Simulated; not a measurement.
# SiB3W: one candidate of a structure search, part 3 of 3

The task: take a trial cell of SiB3W to zero force and stress.

DFT PBE, scalar-relativistic, plane waves, PAW. The steps go on from the part before.

## 4. Full relaxation

The end of the coarse run is made exact in the group found at a tolerance of 0.06 Å and reduced to its primitive cell.

The input, input.yaml:

```yaml
crystal:
  lattice:
    - [3.8346294725, 0.0, 0.0]
    - [0.0, 3.8346294725, 0.0]
    - [0.0, 0.0, 3.8346294725]
  atoms:
    - { symbol: Si, position: [0.0, 0.0, 0.0] }
    - { symbol: B, position: [0.5, 0.0, 0.0] }
    - { symbol: B, position: [0.0, 0.5, 0.0] }
    - { symbol: B, position: [0.0, 0.0, 0.5] }
    - { symbol: W, position: [0.5, 0.5, 0.5] }
basis:
  ecutwfc: 420
kpoints:
  mp_grid: { grid: [10, 10, 10] }
hamiltonian:
  xc: pbe
scf:
  occupations: { method: gaussian, width: 0.1 }
output:
  forces: true
  stress: true
  eigenvalues: true
  write_density: true
  write_potential: true
  elf: true
  volumetric_format: npy
relax:
  adjacent_minimum: "off"
  f_tol: 0.01
  max_steps: 80
  cell: { stress_tol: 0.05 }
```

Started as:

```
> dft run input.yaml --threads 1 --pin off --max-ram 2560MiB --backend cpu --events-out ev --progress --plain --runs-dir out
```

The program printed:

```text
Warning: RAYON_NUM_THREADS=1 ignored (pool sized by the plan → 1); use --threads N
Engine: dft, aarch64-unknown-linux-gnu
Pseudopotentials: kind: paw
Pseudopotential: Si, paw, valence charge 4, recommended cutoff 420 eV (normal), Si.paw
Pseudopotential: B, paw, valence charge 3, recommended cutoff 420 eV (normal), B.paw
Pseudopotential: W, paw, valence charge 14, recommended cutoff 420 eV (normal), W.paw
Functional definition: PBE
  parameter kappa = 0.804
  parameter beta = 0.06672455060314922
  exchange = pbe_x(kappa = kappa, mu = beta*pi^2/3)
  correlation = pbe_c(beta = beta)
Crystal: 5 atoms, lattice volume = 56.386 Å³
Basis set: ecut = 420 eV, 1141 PW (Γ), exchange–correlation on 54×54×54 points (8 copies of the dense FFT grid, shifted against one another)
Bands: 19, of which v1, the nominal top of the filled ones, is band 14 counted from 1 (13 counted from 0)
Symmetry: 48 space group operations
Space group: Pm-3m (ITA 221), of the structure as read, at distance tolerance 3.8e-5 Å
k-points: 56 of 1000
Non-local potential: Si, projectors of the file, l = 0: 2, l = 1: 2, l = 2: 2
Non-local potential: B, projectors of the file, l = 0: 2, l = 1: 2, l = 2: 1
Non-local potential: W, projectors of the file, l = 0: 3, l = 1: 2, l = 2: 2, l = 3: 1
PAW form: soft (Blöchl's): semilocal exchange-correlation on the pseudo side does not see the compensation charge
PAW one-centre angular grid: Si, 110 points (default); XC on 64 Gauss nodes
PAW one-centre angular grid: B, 110 points (default); XC on 64 Gauss nodes
PAW one-centre angular grid: W, 590 points (default); XC on 64 Gauss nodes
Initial density: superposition of atomic densities (neutral atoms: chi_scale 0, normalization atom), corrected by the library's trained network
Initial wavefunctions: pseudopotential atomic-orbital guess
Functional: x = pbe(κ = 0.804, μ = 0.2195149727645171), c = pbe(β = 0.06672455060314922)
SCF iter   1: F=—  HF=-11479.304688 eV  |F-HF|=—  |Δ(HF+E_count)|=         —  Δρ=8.94e-3  dr2=8.24e-2  ethr=1.77e-3  ⟨swp⟩=5.7  Hψ=5636  notcnv=0
preconditioner: auto → Kerker (q_TF=auto, 2.413 Å⁻¹)  [metal: Δε(μ)=0.018 eV  Ē_g=6.634 eV  σ=0.100 eV  W_gap=0.10  n_scr=18 (ndim 8)  ℏωp=21.6 eV  f_vac=0.000  D(μ)=3.52/eV (n_scr^D=32)]
SCF iter   2: F=—  HF=-11479.297407 eV  |F-HF|=—  |Δ(HF+E_count)|=   7.28e-3  Δρ=4.64e-3  dr2=1.71e-2  ethr=3.05e-4  ⟨swp⟩=1.0  Hψ=1513  notcnv=0
SCF iter   3: F=—  HF=-11479.294663 eV  |F-HF|=—  |Δ(HF+E_count)|=   2.74e-3  Δρ=9.81e-4  dr2=8.43e-4  ethr=6.32e-5  ⟨swp⟩=1.6  Hψ=1110  notcnv=0
SCF iter   4: F=—  HF=-11479.294539 eV  |F-HF|=—  |Δ(HF+E_count)|=   1.24e-4  Δρ=1.76e-4  dr2=1.36e-5  ethr=3.12e-6  ⟨swp⟩=1.7  Hψ=1170  notcnv=0
SCF iter   5: F=—  HF=-11479.294515 eV  |F-HF|=—  |Δ(HF+E_count)|=   2.39e-5  Δρ=2.90e-5  dr2=5.45e-7  ethr=5.05e-8  ⟨swp⟩=2.3  Hψ=1453  notcnv=0
SCF iter   6: F=-11479.294515 eV  HF=-11479.294515 eV  |F-HF|=1.07e-9  |Δ(HF+E_count)|=   3.49e-8  Δρ=4.06e-6  dr2=5.53e-9  ethr=3.70e-10  ⟨swp⟩=10.3  Hψ=7412  notcnv=0
SCF 1 converged in 6 iterations: F = -11479.294515 eV  dr2 = 5.53e-9
relax step   1: F+E_penalty+E_count = -11479.29451527 eV  Δ(F+E_penalty+E_count) = +0.000e0 eV  max|allowed force component| = 4.516e-29 eV/Å  Δτ_max = 0.0000 Å  P = -0.430 GPa  Ω = 56.386 Å³  (6 SCF iters, dr2 threshold 1.00e-7 eV, accepted)
Crystal: 5 atoms, lattice volume = 56.284 Å³
Initial density: handed on by an earlier stage of this run
Initial wavefunctions: those handed on with the density
iter 1 solved again at ethr=1.65e-6 eV; its pass at ethr=3.10e-3 eV (dr2=4.45e-4 eV) is discarded
SCF iter   1: F=—  HF=-11479.294866 eV  |F-HF|=—  |Δ(HF+E_count)|=         —  Δρ=5.47e-4  dr2=4.48e-4  ethr=1.65e-6  ⟨swp⟩=1.0  Hψ=5111  notcnv=0
preconditioner: auto → Kerker (q_TF=auto, 2.414 Å⁻¹)  [metal: Δε(μ)=0.017 eV  Ē_g=6.680 eV  σ=0.100 eV  W_gap=0.10  n_scr=18 (ndim 8)  ℏωp=21.6 eV  f_vac=0.000  D(μ)=3.50/eV (n_scr^D=32)]
SCF iter   2: F=—  HF=-11479.294797 eV  |F-HF|=—  |Δ(HF+E_count)|=   6.89e-5  Δρ=2.58e-4  dr2=1.04e-4  ethr=1.65e-6  ⟨swp⟩=1.0  Hψ=1064  notcnv=0
iter 3 did not close the SCF: its close was put off for the readings that it lacked (scf_convergence_deferred on its scf_iter line)
SCF iter   3: F=-11479.294785 eV  HF=-11479.294785 eV  |F-HF|=1.44e-8  |Δ(HF+E_count)|=   1.22e-5  Δρ=3.04e-5  dr2=2.74e-7  ethr=3.86e-7  ⟨swp⟩=1.4  Hψ=1086  notcnv=0
iter 4 did not close the SCF: its close was put off for the readings that it lacked (scf_convergence_deferred on its scf_iter line)
SCF iter   4: F=-11479.294785 eV  HF=-11479.294785 eV  |F-HF|=7.28e-9  |Δ(HF+E_count)|=   8.48e-8  Δρ=4.61e-6  dr2=1.45e-8  ethr=1.01e-9  ⟨swp⟩=3.1  Hψ=2017  notcnv=0
iter 5 did not close the SCF: its close was put off for the readings that it lacked (scf_convergence_deferred on its scf_iter line)
SCF iter   5: F=-11479.294785 eV  HF=-11479.294785 eV  |F-HF|=3.13e-10  |Δ(HF+E_count)|=  4.80e-10  Δρ=9.84e-7  dr2=6.67e-10  ethr=5.36e-11  ⟨swp⟩=1.6  Hψ=1247  notcnv=0
SCF iter   6: F=-11479.294785 eV  HF=-11479.294785 eV  |F-HF|=1.82e-12  |Δ(HF+E_count)|=  2.73e-11  Δρ=1.98e-7  dr2=2.39e-11  ethr=2.47e-12  ⟨swp⟩=4.4  Hψ=5063  notcnv=0
SCF 2 converged in 6 iterations: F = -11479.294785 eV  dr2 = 2.39e-11
relax step   2: F+E_penalty+E_count = -11479.29478514 eV  Δ(F+E_penalty+E_count) = -2.699e-4 eV  max|allowed force component| = 1.349e-29 eV/Å  Δτ_max = 0.0000 Å  P = -0.146 GPa  Ω = 56.284 Å³  energy of the carried Pulay correction = +8.672e-5 eV  (6 SCF iters, dr2 threshold 4.63e-7 eV, accepted)
Crystal: 5 atoms, lattice volume = 56.232 Å³
Basis set: ecut = 420 eV, 1045 PW (Γ), exchange–correlation on 54×54×54 points (8 copies of the dense FFT grid, shifted against one another)
iter 1 solved again at ethr=4.28e-7 eV; its pass at ethr=3.10e-3 eV (dr2=1.16e-4 eV) is discarded
SCF iter   1: F=—  HF=-11479.294898 eV  |F-HF|=—  |Δ(HF+E_count)|=         —  Δρ=2.80e-4  dr2=1.17e-4  ethr=4.28e-7  ⟨swp⟩=1.0  Hψ=5109  notcnv=0
preconditioner: auto → Kerker (q_TF=auto, 2.414 Å⁻¹)  [metal: Δε(μ)=0.018 eV  Ē_g=6.679 eV  σ=0.100 eV  W_gap=0.10  n_scr=18 (ndim 8)  ℏωp=21.6 eV  f_vac=0.000  D(μ)=3.49/eV (n_scr^D=32)]
SCF iter   2: F=—  HF=-11479.294889 eV  |F-HF|=—  |Δ(HF+E_count)|=   9.14e-6  Δρ=1.30e-4  dr2=2.63e-5  ethr=4.28e-7  ⟨swp⟩=1.0  Hψ=1064  notcnv=0
SCF iter   3: F=—  HF=-11479.294853 eV  |F-HF|=—  |Δ(HF+E_count)|=   3.54e-5  Δρ=1.53e-5  dr2=1.66e-7  ethr=9.74e-8  ⟨swp⟩=1.4  Hψ=1086  notcnv=0
iter 4 did not close the SCF: its close was put off for the readings that it lacked (scf_convergence_deferred on its scf_iter line)
SCF iter   4: F=-11479.294853 eV  HF=-11479.294853 eV  |F-HF|=6.99e-9  |Δ(HF+E_count)|=   8.46e-9  Δρ=3.67e-6  dr2=9.51e-9  ethr=6.14e-10  ⟨swp⟩=2.3  Hψ=1643  notcnv=0
iter 5 did not close the SCF: its close was put off for the readings that it lacked (scf_convergence_deferred on its scf_iter line)
SCF iter   5: F=-11479.294853 eV  HF=-11479.294853 eV  |F-HF|=9.09e-11  |Δ(HF+E_count)|=  9.40e-10  Δρ=8.98e-7  dr2=3.57e-10  ethr=3.52e-11  ⟨swp⟩=1.4  Hψ=1199  notcnv=0
SCF iter   6: F=-11479.294853 eV  HF=-11479.294853 eV  |F-HF|=3.64e-12  |Δ(HF+E_count)|=  2.73e-11  Δρ=1.40e-7  dr2=1.14e-11  ethr=1.32e-12  ⟨swp⟩=4.6  Hψ=4860  notcnv=0
SCF 3 converged in 6 iterations: F = -11479.294853 eV  dr2 = 1.14e-11
relax step   3: F+E_penalty+E_count = -11479.29485348 eV  Δ(F+E_penalty+E_count) = -6.834e-5 eV  max|allowed force component| = 1.631e-30 eV/Å  Δτ_max = 0.0000 Å  P = +0.001 GPa  Ω = 56.232 Å³  energy of the carried Pulay correction = +1.313e-4 eV  (6 SCF iters, accepted)
Initial wavefunctions: pseudopotential atomic-orbital guess (no wavefunctions were taken with the density)
iter 1 solved again at ethr=2.67e-6 eV; its pass at ethr=3.10e-3 eV (dr2=7.21e-4 eV) is discarded
SCF iter   1: F=—  HF=-11479.294771 eV  |F-HF|=—  |Δ(HF+E_count)|=         —  Δρ=8.25e-6  dr2=4.65e-8  ethr=2.67e-6  ⟨swp⟩=2.1  Hψ=7970  notcnv=0
eigensolver tolerance schedule: the retry pair's looser diagonalisation over-reported the residual by 15500.06 of it (diagonalisation noise at an unbounded share of the residual, at the tolerance the schedule requests for it); recorded, not acted on — ethr = c·dr2/N_el stays at c = 1.0e-1
preconditioner: auto → Kerker (q_TF=auto, 2.414 Å⁻¹)  [metal: Δε(μ)=0.019 eV  Ē_g=6.678 eV  σ=0.100 eV  W_gap=0.10  n_scr=18 (ndim 8)  ℏωp=21.6 eV  f_vac=0.000  D(μ)=3.49/eV (n_scr^D=32)]
SCF iter   2: F=—  HF=-11479.294741 eV  |F-HF|=—  |Δ(HF+E_count)|=   2.96e-5  Δρ=4.34e-6  dr2=8.35e-9  ethr=1.72e-10  ⟨swp⟩=3.2  Hψ=2183  notcnv=0
SCF iter   3: F=—  HF=-11479.294741 eV  |F-HF|=—  |Δ(HF+E_count)|=  6.20e-10  Δρ=2.95e-6  dr2=3.46e-9  ethr=3.09e-11  ⟨swp⟩=1.0  Hψ=1064  notcnv=0
SCF iter   4: F=—  HF=-11479.294741 eV  |F-HF|=—  |Δ(HF+E_count)|=  8.15e-10  Δρ=3.68e-7  dr2=1.03e-10  ethr=1.28e-11  ⟨swp⟩=2.1  Hψ=1516  notcnv=0
iter 5 did not close the SCF: its close was put off for the readings that it lacked (scf_convergence_deferred on its scf_iter line)
SCF iter   5: F=-11479.294741 eV  HF=-11479.294741 eV  |F-HF|=1.27e-11  |Δ(HF+E_count)|=  5.46e-12  Δρ=1.17e-7  dr2=1.07e-11  ethr=1.00e-12  ⟨swp⟩=1.0  Hψ=1064  notcnv=0
SCF iter   6: F=-11479.294741 eV  HF=-11479.294741 eV  |F-HF|=3.64e-12  |Δ(HF+E_count)|=  7.28e-12  Δρ=3.86e-8  dr2=1.27e-12  ethr=1.00e-12  ⟨swp⟩=4.1  Hψ=4113  notcnv=0
SCF 4 converged in 6 iterations: F = -11479.294741 eV  dr2 = 1.27e-12
relax step   4: F+E_penalty+E_count = -11479.29474105 eV  Δ(F+E_penalty+E_count) = +1.124e-4 eV  max|allowed force component| = 5.004e-30 eV/Å  Δτ_max = 0.0000 Å  P = -0.002 GPa  Ω = 56.232 Å³  stress off target by 1.93e-3 GPa  SCF on the basis re-selected at this cell (its energy is not comparable with the rows above)  (6 SCF iters)
basis re-selected at this cell: Δ(F+E_penalty+E_count) = +1.124e-4 eV, ΔP = -0.003 GPa vs the last step (what re-selecting the basis moved, of the pressure what is left beyond the Pulay correction that the steps carried, after the strain that the cell walked since its last selection, with what the two solves' SCF thresholds leave and, on support functions, any second-order correction that the steps lacked; it is no measure of the basis error at this ecutwfc). This SCF's stress stands 1.93e-3 GPa from its target on what of the cell is left free (relax.cell.stress_tol is 5.00e-2 GPa) and its largest allowed force component is 5.00e-30 eV/Å (relax.f_tol is 1.00e-2 eV/Å): within both
SCF converged after 6 iterations
Free energy (F): -11479.294741 eV
Harris-Foulkes:  -11479.294741 eV  (|F-HF|=3.64e-12)
Internal energy: -11479.277277 eV  (E = F + TS)
E sigma→0 (E₀):  -11479.286009 eV
Entropy (-TS):   -0.017464 eV (-3.493 meV/atom)
Fermi energy:    12.827670 eV
--- Per-component energies (eV) ---
  E_band       = -134.890087
  E_kinetic    = 625.571223
  E_local      = -1015.524867  (includes V_loc(G=0)·N_el)
  E_nonlocal   = 69.583646
  E_hartree    = 357.933636
  E_xc         = -414.337360
  E_vxc        = -394.505523  (∫ρ·V_xc dr)
  E_paw        = -9311.369534  (= ΣΔE_a)
  E_vpaw       = -135.881774  (= ΣTr[D̂ρ^β])
  E_aug_tail   = -0.000039  (compensation charges beyond the density's cutoff)
  E_ewald      = -1791.133981
  E_smearing   = -0.017464  (= −TS)
  E_closure    = -0.000000  (closes the sum)
  Σ components = -11479.294741   (vs F -11479.294741, Δ=0.00e0)
--- Forces (eV/Å), atoms counted from 1 ---
  atom   1  Si    -0.00000000     0.00000000     0.00000000
  atom   2  B     -0.00000000    -0.00000000     0.00000000
  atom   3  B     -0.00000000    -0.00000000     0.00000000
  atom   4  B      0.00000000    -0.00000000    -0.00000000
  atom   5  W     -0.00000000    -0.00000000     0.00000000
  max |Σ_I F_I| component: 6.53e-30 eV/Å
--- Stress (GPa, compression-positive) ---
       -0.001932       0.000000      -0.000000
        0.000000      -0.001932      -0.000000
       -0.000000      -0.000000      -0.001932
  P = ⅓ Tr σ = -0.0019 GPa (-0.019 kbar)
--- Band table (eV; the first three rows and the last of 56) ---
  k-point 0: bands = ["-62.0775", "-26.2255", "-26.2255", "-26.2255", "-1.2770", "6.8356", "6.8356", "6.8356", "7.3022", "7.3022", "11.7688", "12.2714", "12.2714", "12.2714", "13.8089", "13.8089", "14.8679", "14.8679", "14.8679"]
  k-point 1: bands = ["-62.0774", "-26.2280", "-26.2253", "-26.2253", "-1.1924", "5.9022", "6.8487", "6.8487", "7.3791", "8.0775", "12.1091", "12.1091", "12.1354", "12.2948", "13.0500", "13.8780", "15.0342", "15.0342", "15.5223"]
  k-point 2: bands = ["-62.0773", "-26.2344", "-26.2247", "-26.2247", "-0.9459", "4.7342", "6.8814", "6.8814", "7.6094", "8.9065", "11.8400", "11.8400", "11.9734", "12.3574", "12.9344", "14.1110", "14.4927", "14.4927", "15.1809"]
  k-point 55: bands = ["-62.0762", "-26.2459", "-26.2459", "-26.2459", "2.0642", "4.1545", "4.1545", "4.1545", "8.3268", "8.3268", "8.3268", "13.3819", "13.4378", "13.4378", "14.2790", "14.2790", "14.2790", "14.7007", "14.7007"]
--- Relaxed structure (3 steps of the walk, 3 accepted, 1 SCFs on fresh bases) ---
  F+E_penalty+E_count = -11479.29474105 eV   max|allowed force component| = 5.004e-30 eV/Å   (the final SCF, on the basis selected at the relaxed cell)
  cell:  # Å, volume = 56.2319 Å³
    - [3.831135214717276, 1.6370404527291505e-33, 2.407412430484045e-35]
    - [1.6370404527291505e-33, 3.831135214717276, 0.0]
    - [2.407412430484045e-35, 0.0, 3.831135214717276]
  atoms:
    - { symbol: Si, position: [-1.6349175974347717e-37, 3.5150728348561876e-38, 9.809505582564492e-39] }
    - { symbol: B, position: [0.5, -1.3896799578363393e-38, -6.539670394086276e-39] }
    - { symbol: B, position: [4.904752790734988e-38, 0.5, -6.539670390279622e-39] }
    - { symbol: B, position: [3.2698351943023514e-38, -1.79840935742444e-38, 0.5] }
    - { symbol: W, position: [0.5, 0.5, 0.5] }
```

It took 13 s on 1 thread of Arm Neoverse V2, shared host; peak memory 0.36 GiB.

The steps of the relaxation:

| step | energy from step 1 (eV/cell) | largest force component (eV/Å) | pressure (GPa) | volume (Å³) |
| --- | --- | --- | --- | --- |
| 1 | 0.0000 | 0.0000 | -0.43 | 56.39 |
| 2 | -0.0003 | 0.0000 | -0.15 | 56.28 |
| 3 | -0.0003 | 0.0000 | 0.00 | 56.23 |
| 4 | -0.0002 | 0.0000 | 0.00 | 56.23 |

Step 1 is the start. Step 4 repeats the geometry before it on a plane-wave basis chosen anew for that cell, so its energy need not be comparable with the rows above.

|  | before | after | change |
| --- | --- | --- | --- |
| a (Å) | 3.835 | 3.831 | -0.1 % |
| b (Å) | 3.835 | 3.831 | -0.1 % |
| c (Å) | 3.835 | 3.831 | -0.1 % |
| volume (Å³/atom) | 11.28 | 11.25 | -0.3 % |
| shortest distance (Å) | 1.917 | 1.916 | -0.1 % |
| space group (0.01 Å) | Pm-3m | Pm-3m | same |

Forces and stress were held to the start's 48 operations: a distortion of lower symmetry was not tested.

Density in a lattice plane of the grid's cell (edges 3.83 and 3.83 Å, at 0.000 of the third edge), which holds Si and B.

Ten even steps from '0' (0.07 e/Å³) to '9' (0.90 e/Å³):
```
001346788975357988764310
122345567776567776554322
444444445555555554444444
665543333334443333334556
776543222222222222234567
887543211111111111234578
998643211111111111234689
888653211100000111235688
456653211000000011235665
235553211000000011235553
456653211000000011235665
888653211100000111235688
998643211111111111234689
887543211111111111234578
776543222222222222234567
665543333334443333334556
444444445555555554444444
122345567776567776554322
001346788975357988764310
001356789974247998765310
```
Columns run along the first of these edges and rows up along the second, over one cell in 24 and 20 even steps from the bottom left corner. Atoms in the plane (fractional): Si at (1.00, 0.00), B at (0.50, 1.00), B at (0.00, 0.50).

ELF in the same plane.

Values, 12 rows by 12 columns:
```
0.21 0.20 0.52 0.81 0.82 0.45 0.10 0.45 0.82 0.81 0.52 0.20
0.57 0.52 0.53 0.60 0.68 0.62 0.50 0.62 0.68 0.60 0.53 0.52
0.88 0.81 0.60 0.40 0.42 0.52 0.57 0.52 0.42 0.40 0.60 0.81
0.85 0.82 0.68 0.42 0.29 0.30 0.33 0.30 0.29 0.42 0.68 0.82
0.33 0.45 0.62 0.52 0.30 0.20 0.18 0.20 0.30 0.52 0.62 0.45
0.01 0.10 0.50 0.57 0.33 0.18 0.15 0.18 0.33 0.57 0.50 0.10
0.33 0.45 0.62 0.52 0.30 0.20 0.18 0.20 0.30 0.52 0.62 0.45
0.85 0.82 0.68 0.42 0.29 0.30 0.33 0.30 0.29 0.42 0.68 0.82
0.88 0.81 0.60 0.40 0.42 0.52 0.57 0.52 0.42 0.40 0.60 0.81
0.57 0.52 0.53 0.60 0.68 0.62 0.50 0.62 0.68 0.60 0.53 0.52
0.21 0.20 0.52 0.81 0.82 0.45 0.10 0.45 0.82 0.81 0.52 0.20
0.49 0.21 0.57 0.88 0.85 0.33 0.01 0.33 0.85 0.88 0.57 0.21
```
Columns run along the first of these edges and rows up along the second, over one cell in 12 and 12 even steps from the bottom left corner. Atoms in the plane (fractional): Si at (1.00, 0.00), B at (0.50, 1.00), B at (0.00, 0.50).

Both are smooth fields of the valence electrons: close to the nuclei they are not physical.

Outside the cores ELF peaks at 0.89 on the B–Si line, 0.8 Å from B; 0.68 in the shell around B, 0.8 Å from B.

## 5. Results

This closing draws on all 3 parts. Changes of volume or cell count from the first structure of part 1.

| quantity | value |
| --- | --- |
| symmetry at the end (tolerance 0.05 Å) | space group Pm-3m (No. 221) |
| conventional cell | a = 3.831 Å, b = 3.831 Å, c = 3.831 Å, α = 90.00°, β = 90.00°, γ = 90.00° |
| volume | 11.25 Å³/atom |
| energy over the elements | +1.82 eV/atom |
| gap on the mesh | none (metal) |

What this shows: The space group Pm-3m (No. 221) is kept, and the volume per atom grows by 17.5 % from the first guess. With a positive formation energy it can't be a ground state. No finished test with a distortion of lower symmetry is shown, so the end may be a saddle point. Spin-orbit coupling is left out for W.
